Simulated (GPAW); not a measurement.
Crystal: BeCr3.

```
CELL_PARAMETERS angstrom
3.51121 0.00000 0.00000
0.00000 3.51121 0.00000
0.00000 0.00000 3.51121
ATOMIC_POSITIONS crystal
Cr 0.50000 0.50000 0.00000
Cr 0.50000 0.00000 0.50000
Cr 0.00000 0.50000 0.50000
Be 0.00000 0.00000 0.00000
```

The cell comes from a database or a generator and needn't be the stable form of this composition.

| Item | Value |
| --- | --- |
| Program | GPAW 26.7.0 |
| Task | relaxation of cell and atoms |
| Functional | PBEsol |
| Potentials or basis | PAW data sets generated in the run's folder for this functional |
| Cutoff | 800 eV |
| Basis | pw |
| k mesh | 6 × 6 × 6 |
| Occupations | fermi-dirac, width 0.05 eV |
| Spin | collinear spin, ferromagnetic start |
| Starting moments | [3.0, 3.0, 3.0, 0.0] μB |
| Hubbard terms | Cr d U = 5 eV |

At the start: pressure 66.6 GPa; volume 10.82 Å³/atom.

Task: Where does the relaxation end?

Result: Over 7 steps the energy falls by 1072.8 meV/atom and the volume is 17.62 Å³/atom (+62.8 %); space group Pm-3m (No. 221, to 0.05 Å); moment 13.99 μB per cell.

Step by step:
```csv
step,energy change (eV),largest force (eV/Å),pressure (GPa),volume (Å³)
1,0.0000,0.0000,66.56,43.29
2,-0.8052,0.0000,54.97,45.42
3,-2.8254,0.0000,32.40,52.78
4,-3.9784,0.0000,11.79,61.32
5,-4.2760,0.0000,1.95,68.44
6,-4.2906,0.0000,0.30,70.16
7,-4.2913,0.0000,0.01,70.49
```

Final structure:
```
CELL_PARAMETERS angstrom
4.13089 0.00000 0.00000
0.00000 4.13089 0.00000
0.00000 0.00000 4.13089
ATOMIC_POSITIONS crystal
Cr 0.50000 0.50000 0.00000
Cr 0.50000 0.00000 0.50000
Cr 0.00000 0.50000 0.50000
Be 0.00000 0.00000 0.00000
```

Caveat: each step starts from the last one's moments, so a moment once lost doesn't come back; the real-space grid changes only in steps as the cell moves; the electronic state changed during the relaxation; the volume moved by over 15 % at a fixed basis, so the end points are rough; the U is typed as a test and isn't derived for this compound.

The PBEsol+U cell relaxation behind this (4 atoms in its input) took 6.1 min (wall time) on one thread of Arm Neoverse V2. The host was shared with other jobs.
